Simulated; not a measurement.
# Mn2(F)4 (multiplicity 11): one molecule under many settings

How do the results and run time of Mn2(F)4 (multiplicity 11) respond when the settings are drawn wide?

Method: the settings change from run to run; program: unnamed code, Gaussian basis.

17 further runs of the same task are left out: 1 for a known fault of the program, 16 that didn't finish.

**1. The geometry**

The geometry comes from an earlier relaxation with PBE0-D4/def2-SVP; it is a stationary point.

6 atoms, charge 0, spin multiplicity 11.

Atoms are counted from 1 here; the program's logs count them from 0.

Bond lengths: Mn1–F2 1.793 Å, Mn1–F3 2.000 Å, Mn1–F6 2.000 Å, F3–Mn4 2.000 Å, Mn4–F5 1.793 Å, Mn4–F6 2.000 Å. Angles: F2–Mn1–F3 140.7°, F2–Mn1–F6 140.7°, F3–Mn1–F6 78.6°, Mn1–F3–Mn4 101.4°, F3–Mn4–F5 140.7°, F3–Mn4–F6 78.6°, F5–Mn4–F6 140.7°, Mn1–F6–Mn4 101.4°.

**2. PBE0-DH/STO-3G**

Set apart from the defaults: density fitting with def2-universal-jkfit, a grid of angular degree 23, finite nuclei.

File in.yaml:

```yaml
crystal:
  periodic: [false, false, false]
  atoms:
    - {symbol: Mn, position_ang: [0.690363, -0.479151, -1.299169]}
    - {symbol: F, position_ang: [1.475193, -1.035088, -2.812064]}
    - {symbol: F, position_ang: [0.164227, 1.204723, -0.357354]}
    - {symbol: Mn, position_ang: [-0.685141, 0.479378, 1.302099]}
    - {symbol: F, position_ang: [-1.493824, 1.034522, 2.802688]}
    - {symbol: F, position_ang: [-0.150817, -1.204385, 0.363800]}
basis:
  gaussian: {orbitals: STO-3G, fitting: {mean_field: def2-universal-jkfit}, final_grid: {core_spheres: 8, valence_spheres: 7, degree: 23}, nuclear_model: gaussian}
magnetization: {spin_polarized: true, initial_magnetization: 10}
hamiltonian: {xc: {name: PBE0-DH}}
scf: {omitted_lower_state_checks: [starts]}
output: {forces: true}
```

Launch:

```
> dft run in.yaml --threads 4 --pin off --events-out ev --progress --plain --max-ram 8704MiB
```

Standard output (excerpt; [...] marks lines left out):

```text
Functional definition: PBE0-DH
  name "PBE0-DH"
  cite "Brémond & Adamo, J. Chem. Phys. 135, 024106 (2011) doi:10.1063/1.3604569"
  cite "Perdew, Burke & Ernzerhof, Phys. Rev. Lett. 77, 3865 (1996) doi:10.1103/PhysRevLett.77.3865"
[...]
836 factors; integrals over basis functions are off by at most 1.3e-2 eV
[...]
mean field -72660.56457908 eV, -2670.2264971815 hartree, gradient 4.9e-6 eV, S^2 30.036253; 0 other end points of the search recorded, 0 dependent functions left out
14 core orbitals not correlated: weight in the atoms' cores, before any rotation towards them, 1.000 or more for the frozen orbitals, at most 0.000 for the correlated occupied ones
reference -72660.56459510 eV, -2670.2264977703 hartree; 34, 24 occupied and 8, 18 virtual orbitals, 836 factors
second order -9.18462372 eV of doubles, -0.00000000 eV of singles
[...]
Total energy: -72661.71267306 eV, -2670.2686888573 hartree
Atom 0 at     0.690363    -0.479151    -1.299169 Å, force     0.363662    -0.264460    -0.725809 eV/Å
Atom 1 at     1.475193    -1.035088    -2.812064 Å, force    -1.312465     0.930356     2.532691 eV/Å
Atom 2 at     0.164227     1.204723    -0.357354 Å, force    -0.283425    -2.113760     0.633411 eV/Å
Atom 3 at    -0.685141     0.479378     1.302099 Å, force    -0.392295     0.261928     0.703768 eV/Å
Atom 4 at    -1.493824     1.034522     2.802688 Å, force     1.355301    -0.929389    -2.512292 eV/Å
Atom 5 at    -0.150817    -1.204385     0.363800 Å, force     0.269222     2.115325    -0.631769 eV/Å
Dipole moment:     0.003117     0.000263     0.002258 e Å
Checks for a lower state left out: starts
```

Wall time 2.4 s (4 threads of Arm Neoverse V1, shared host).

Largest force 3.002 eV/Å, dipole 0.02 D, ⟨S²⟩ 30.036.

**3. r2SCAN0/def2-mTZVPP**

Set apart from the defaults: finite nuclei, a point charge of -1.00 e beside it, D3(BJ) with three-body dispersion.

in.yaml, as its differences from that of step 2:

```diff
@@ -10,5 +10,5 @@
 basis:
-  gaussian: {orbitals: STO-3G, fitting: {mean_field: def2-universal-jkfit}, final_grid: {core_spheres: 8, valence_spheres: 7, degree: 23}, nuclear_model: gaussian}
+  gaussian: {orbitals: def2-mTZVPP, nuclear_model: gaussian, point_charges: [{charge: -1.00, position_ang: [5.975, -0.550, -0.844]}]}
 magnetization: {spin_polarized: true, initial_magnetization: 10}
-hamiltonian: {xc: {name: PBE0-DH}}
+hamiltonian: {xc: {name: r2SCAN0}, dispersion: d3bjatm}
 scf: {omitted_lower_state_checks: [starts]}
```

Launched as before.

Standard output (excerpt; [...] marks lines left out):

```text
Functional definition: r2SCAN0
  name "r2SCAN0"
  cite "Bursch, Neugebauer, Ehlert & Grimme, J. Chem. Phys. 156, 134105 (2022) doi:10.1063/5.0086040"
  cite "Furness, Kaplan, Ning, Perdew & Sun, J. Phys. Chem. Lett. 11, 8208 (2020) doi:10.1021/acs.jpclett.0c02405"
  cite "Furness, Kaplan, Ning, Perdew & Sun, J. Phys. Chem. Lett. 11, 9248 (2020) doi:10.1021/acs.jpclett.0c03077"
  parent r2scan
[...]
1540 factors; integrals over basis functions are off by at most 2.0e-4 eV
[...]
mean field -73512.98748927 eV, -2701.5524613379 hartree, gradient 4.0e-5 eV, S^2 30.015722; 0 other end points of the search recorded, 0 dependent functions left out
[...]
reference -73512.98750450 eV, -2701.5524618976 hartree; 48, 38 occupied and 114, 124 virtual orbitals, 1540 factors
Total energy: -73513.02463211 eV, -2701.5538263122 hartree
Atom 0 at     0.690363    -0.479151    -1.299169 Å, force     0.497444     0.050675     0.185361 eV/Å
Atom 1 at     1.475193    -1.035088    -2.812064 Å, force    -0.148373    -0.144473    -0.440033 eV/Å
Atom 2 at     0.164227     1.204723    -0.357354 Å, force    -0.229467     0.149951     0.118775 eV/Å
Atom 3 at    -0.685141     0.479378     1.302099 Å, force     0.560195    -0.238393    -0.649889 eV/Å
Atom 4 at    -1.493824     1.034522     2.802688 Å, force    -0.356407     0.200398     0.535462 eV/Å
Atom 5 at    -0.150817    -1.204385     0.363800 Å, force    -0.235940    -0.043899     0.174332 eV/Å
Dipole moment:     0.144251    -0.015368    -0.023174 e Å
Checks for a lower state left out: starts
```

Run time: 12 s. Hardware: 4 threads of Arm Neoverse V1, shared host; peak memory 0.81 GiB.

Largest force 0.891 eV/Å, dipole 0.71 D, ⟨S²⟩ 30.016.

**4. PBE/def2-TZVP**

This run has a grid of angular degree 47, finite nuclei, D3(BJ) dispersion.

in.yaml, as its differences from that of step 3:

```diff
@@ -10,6 +10,5 @@
 basis:
-  gaussian: {orbitals: def2-mTZVPP, nuclear_model: gaussian, point_charges: [{charge: -1.00, position_ang: [5.975, -0.550, -0.844]}]}
+  gaussian: {orbitals: def2-TZVP, final_grid: {core_spheres: 20, valence_spheres: 16, degree: 47}, nuclear_model: gaussian}
 magnetization: {spin_polarized: true, initial_magnetization: 10}
-hamiltonian: {xc: {name: r2SCAN0}, dispersion: d3bjatm}
+hamiltonian: {xc: {name: PBE}, dispersion: d3bj}
 scf: {omitted_lower_state_checks: [starts]}
-output: {forces: true}
```

Launched as before.

Standard output:

```text
Functional definition: PBE
  name "PBE"
  cite "Perdew, Burke & Ernzerhof, Phys. Rev. Lett. 77, 3865 (1996) doi:10.1103/PhysRevLett.77.3865"
  parent pbe
  parameter kappa = 0.804
  parameter beta = 0.06672455060314922
  exchange = pbe_x(kappa = kappa, mu = beta*pi^2/3)
  correlation = pbe_c(beta = beta)
these checks for a lower state are left out or cut short: starts
1508 factors; their error is unknown
mean field evaluation 1: about -73487.7824 eV, gradient 5.9e1 eV
mean field evaluation 2: about -73456.0171 eV, gradient 1.3e2 eV
mean field evaluation 4: about -73496.8198 eV, gradient 1.3e1 eV
mean field evaluation 8: about -73497.3232 eV, gradient 5.9e-2 eV
mean field evaluation 16: about -73497.3148 eV, gradient 1.2e-4 eV
mean field -73497.31476049 eV, -2700.9764991789 hartree, gradient 5.4e-5 eV, S^2 30.013632; 0 other end points of the search recorded, 0 dependent functions left out
reference -73497.31481946 eV, -2700.9765013460 hartree; 48, 38 occupied and 166, 176 virtual orbitals, 1508 factors
Total energy: -73497.42167527 eV, -2700.9804282243 hartree
Checks for a lower state left out: starts
```

Run time: 7 s. Hardware: 4 threads of Arm Neoverse V1, shared host.

⟨S²⟩ 30.014.

**5. MP2/6-31G***

This run has atoms shaken by 0.03 Å, correlated electrons set to outside_noble_gas, high accuracy.

File in.yaml:

```yaml
crystal:
  periodic: [false, false, false]
  atoms:
    - {symbol: Mn, position_ang: [0.647307, -0.457939, -1.295750]}
    - {symbol: F, position_ang: [1.470417, -1.114075, -2.850838]}
    - {symbol: F, position_ang: [0.170610, 1.176496, -0.397716]}
    - {symbol: Mn, position_ang: [-0.677109, 0.485668, 1.306785]}
    - {symbol: F, position_ang: [-1.478088, 1.039706, 2.791124]}
    - {symbol: F, position_ang: [-0.182383, -1.211444, 0.369332]}
basis:
  gaussian: {orbitals: "6-31G*"}
magnetization: {spin_polarized: true, initial_magnetization: 10}
hamiltonian: {xc: {name: HF}}
correlation: {method: mp2, electrons: outside_noble_gas}
accuracy: high
output: {forces: true}
```

The command is unchanged.

Standard output (excerpt; [...] marks lines left out):

```text
Functional definition: HF
  name "HF"
  cite "Fock, Z. Phys. 61, 126 (1930) doi:10.1007/BF01340294"
  parent pbe
[...]
2645 factors; integrals over basis functions are off by at most 4.5e-9 eV
[...]
mean field -73402.30605906 eV, -2697.4849938003 hartree, gradient 2.7e-8 eV, S^2 30.013391; 0 other end points of the search recorded, 0 dependent functions left out
22 core orbitals not correlated: weight in the atoms' cores, before any rotation towards them, 0.995 or more for the frozen orbitals, at most 0.003 for the correlated occupied ones
reference -73402.30605906 eV, -2697.4849938003 hartree; 26, 16 occupied and 84, 94 virtual orbitals, 2645 factors
second order -23.83002406 eV of doubles, -0.00000000 eV of singles
[...]
Total energy: -73426.13608312 eV, -2698.3607310320 hartree
Atom 0 at     0.647307    -0.457939    -1.295750 Å, force     0.760052    -1.114829    -1.430568 eV/Å
Atom 1 at     1.470417    -1.114075    -2.850838 Å, force    -0.540286     0.417836     1.016424 eV/Å
Atom 2 at     0.170610     1.176496    -0.397716 Å, force    -0.235858     0.701711     0.456820 eV/Å
Atom 3 at    -0.677109     0.485668     1.306785 Å, force     0.496353    -0.404602    -0.959266 eV/Å
Atom 4 at    -1.478088     1.039706     2.791124 Å, force    -0.465417     0.356546     0.876358 eV/Å
Atom 5 at    -0.182383    -1.211444     0.369332 Å, force    -0.014844     0.043338     0.040232 eV/Å
Dipole moment:    -0.057441     0.132295     0.129340 e Å
```

It took 20 s on 4 threads of Arm Neoverse V1, shared host; peak memory 0.99 GiB.

Largest force 1.966 eV/Å, dipole 0.93 D, ⟨S²⟩ 30.013.

**6. PBE0/pcseg-2**

Options: coordinates scaled by 0.92, the search for lower states set to off.

File in.yaml:

```yaml
crystal:
  periodic: [false, false, false]
  atoms:
    - {symbol: Mn, position_ang: [0.635134, -0.440819, -1.195235]}
    - {symbol: F, position_ang: [1.357177, -0.952281, -2.587099]}
    - {symbol: F, position_ang: [0.151089, 1.108345, -0.328766]}
    - {symbol: Mn, position_ang: [-0.630330, 0.441028, 1.197931]}
    - {symbol: F, position_ang: [-1.374319, 0.951761, 2.578473]}
    - {symbol: F, position_ang: [-0.138752, -1.108034, 0.334696]}
basis:
  gaussian: {orbitals: pcseg-2}
magnetization: {spin_polarized: true, initial_magnetization: 10}
hamiltonian: {xc: {name: PBE0}}
scf: {lower_state_search: off}
output: {forces: true}
```

Launched as before.

Standard output (excerpt; [...] marks lines left out):

```text
Functional definition: PBE0
  name "PBE0"
  cite "Adamo & Barone, J. Chem. Phys. 110, 6158 (1999) doi:10.1063/1.478522"
  cite "Perdew, Burke & Ernzerhof, Phys. Rev. Lett. 77, 3865 (1996) doi:10.1103/PhysRevLett.77.3865"
  parent pbe
[...]
1610 factors; their error is unknown
[...]
mean field -73498.32664241 eV, -2701.0136851533 hartree, gradient 5.0e-6 eV, S^2 30.014181; 0 other end points of the search recorded, 0 dependent functions left out
[...]
reference -73498.32668482 eV, -2701.0136867120 hartree; 48, 38 occupied and 184, 194 virtual orbitals, 1610 factors
Total energy: -73498.32668482 eV, -2701.0136867120 hartree
Atom 0 at     0.635134    -0.440819    -1.195235 Å, force    -0.362140     0.272157     0.743169 eV/Å
Atom 1 at     1.357177    -0.952281    -2.587099 Å, force     2.434187    -1.722707    -4.687305 eV/Å
Atom 2 at     0.151089     1.108345    -0.328766 Å, force     0.449355     3.384025    -1.000239 eV/Å
Atom 3 at    -0.630330     0.441028     1.197931 Å, force     0.416983    -0.272926    -0.729997 eV/Å
Atom 4 at    -1.374319     0.951761     2.578473 Å, force    -2.503019     1.719771     4.649469 eV/Å
Atom 5 at    -0.138752    -1.108034     0.334696 Å, force    -0.435366    -3.380320     1.024903 eV/Å
Dipole moment:     0.007471     0.000414     0.004621 e Å
Checks for a lower state left out: stability, starts, cluster_reference, orbital_swaps, neighbouring_geometries, increment
```

It took 8 s on 4 threads of Arm Neoverse V1, shared host; peak memory 0.92 GiB.

Largest force 5.556 eV/Å, dipole 0.04 D, ⟨S²⟩ 30.014.

**7. r2SCAN50/6-31G**

This run has coordinates scaled by 1.12, D3(BJ) dispersion, high accuracy, the search for lower states set to light.

File in.yaml:

```yaml
crystal:
  periodic: [false, false, false]
  atoms:
    - {symbol: Mn, position_ang: [0.773206, -0.536649, -1.455069]}
    - {symbol: F, position_ang: [1.652216, -1.159299, -3.149512]}
    - {symbol: F, position_ang: [0.183935, 1.349290, -0.400237]}
    - {symbol: Mn, position_ang: [-0.767358, 0.536904, 1.458351]}
    - {symbol: F, position_ang: [-1.673083, 1.158665, 3.139010]}
    - {symbol: F, position_ang: [-0.168916, -1.348911, 0.407457]}
basis:
  gaussian: {orbitals: 6-31G}
magnetization: {spin_polarized: true, initial_magnetization: 10}
hamiltonian: {xc: {name: r2SCAN50}, dispersion: d3bj}
accuracy: high
scf: {lower_state_search: light}
```

Same command.

Standard output (excerpt; [...] marks lines left out):

```text
Warning: the engine holds no damping parameters fitted to this dispersion correction and functional, so the run takes those fitted to r2scan50 beside the three-body term, which d3bj leaves out (hamiltonian.dispersion, under Limitations)
Functional definition: r2SCAN50
  name "r2SCAN50"
  cite "Bursch, Neugebauer, Ehlert & Grimme, J. Chem. Phys. 156, 134105 (2022) doi:10.1063/5.0086040"
  cite "Furness, Kaplan, Ning, Perdew & Sun, J. Phys. Chem. Lett. 11, 8208 (2020) doi:10.1021/acs.jpclett.0c02405"
  cite "Furness, Kaplan, Ning, Perdew & Sun, J. Phys. Chem. Lett. 11, 9248 (2020) doi:10.1021/acs.jpclett.0c03077"
  parent r2scan
[...]
1810 factors; integrals over basis functions are off by at most 3.7e-9 eV
[...]
mean field -73495.76880785 eV, -2700.9196864671 hartree, gradient 9.9e-8 eV, S^2 30.017375; 0 other end points of the search recorded, 0 dependent functions left out
reference -73495.76882092 eV, -2700.9196869476 hartree; 48, 38 occupied and 46, 56 virtual orbitals, 1810 factors
Total energy: -73495.80909023 eV, -2700.9211668175 hartree
```

Wall time 21 s (4 threads of Arm Neoverse V1, shared host); peak memory 0.91 GiB.

⟨S²⟩ 30.017.

**8. All runs side by side**

```
              level  charge  multiplicity               geometry  functions  energy (eV)   time
     PBE0-DH/STO-3G       0            11                relaxed         56   -72661.713  2.4 s
r2SCAN0/def2-mTZVPP       0            11  relaxed, point charge        162   -73513.025   12 s
      PBE/def2-TZVP       0            11                relaxed        214   -73497.422    7 s
         MP2/6-31G*       0            11                 shaken        132   -73426.136   20 s
       PBE0/pcseg-2       0            11                 scaled        232   -73498.327    8 s
     r2SCAN50/6-31G       0            11                 scaled         94   -73495.809   21 s
```

**9. What came out**

| quantity | value |
| --- | --- |
| runs | 6 |
| quickest | PBE0-DH/STO-3G, 2.4 s |
| slowest | r2SCAN50/6-31G, 21 s |
| spread of total energies, same state and geometry | 835.7 eV |

In words: Run time spans a factor of 9, from PBE0-DH/STO-3G to r2SCAN50/6-31G. The jobs differ in tasks and options as well as level. The totals spread over 836 eV; they can't be compared across methods or bases. At the PBE0-D4/def2-SVP geometry and in the same state, runs without warnings or point charges leave forces up to 3.00 eV/Å (PBE0-DH/STO-3G), against 5.6 eV/Å where the atoms were moved.
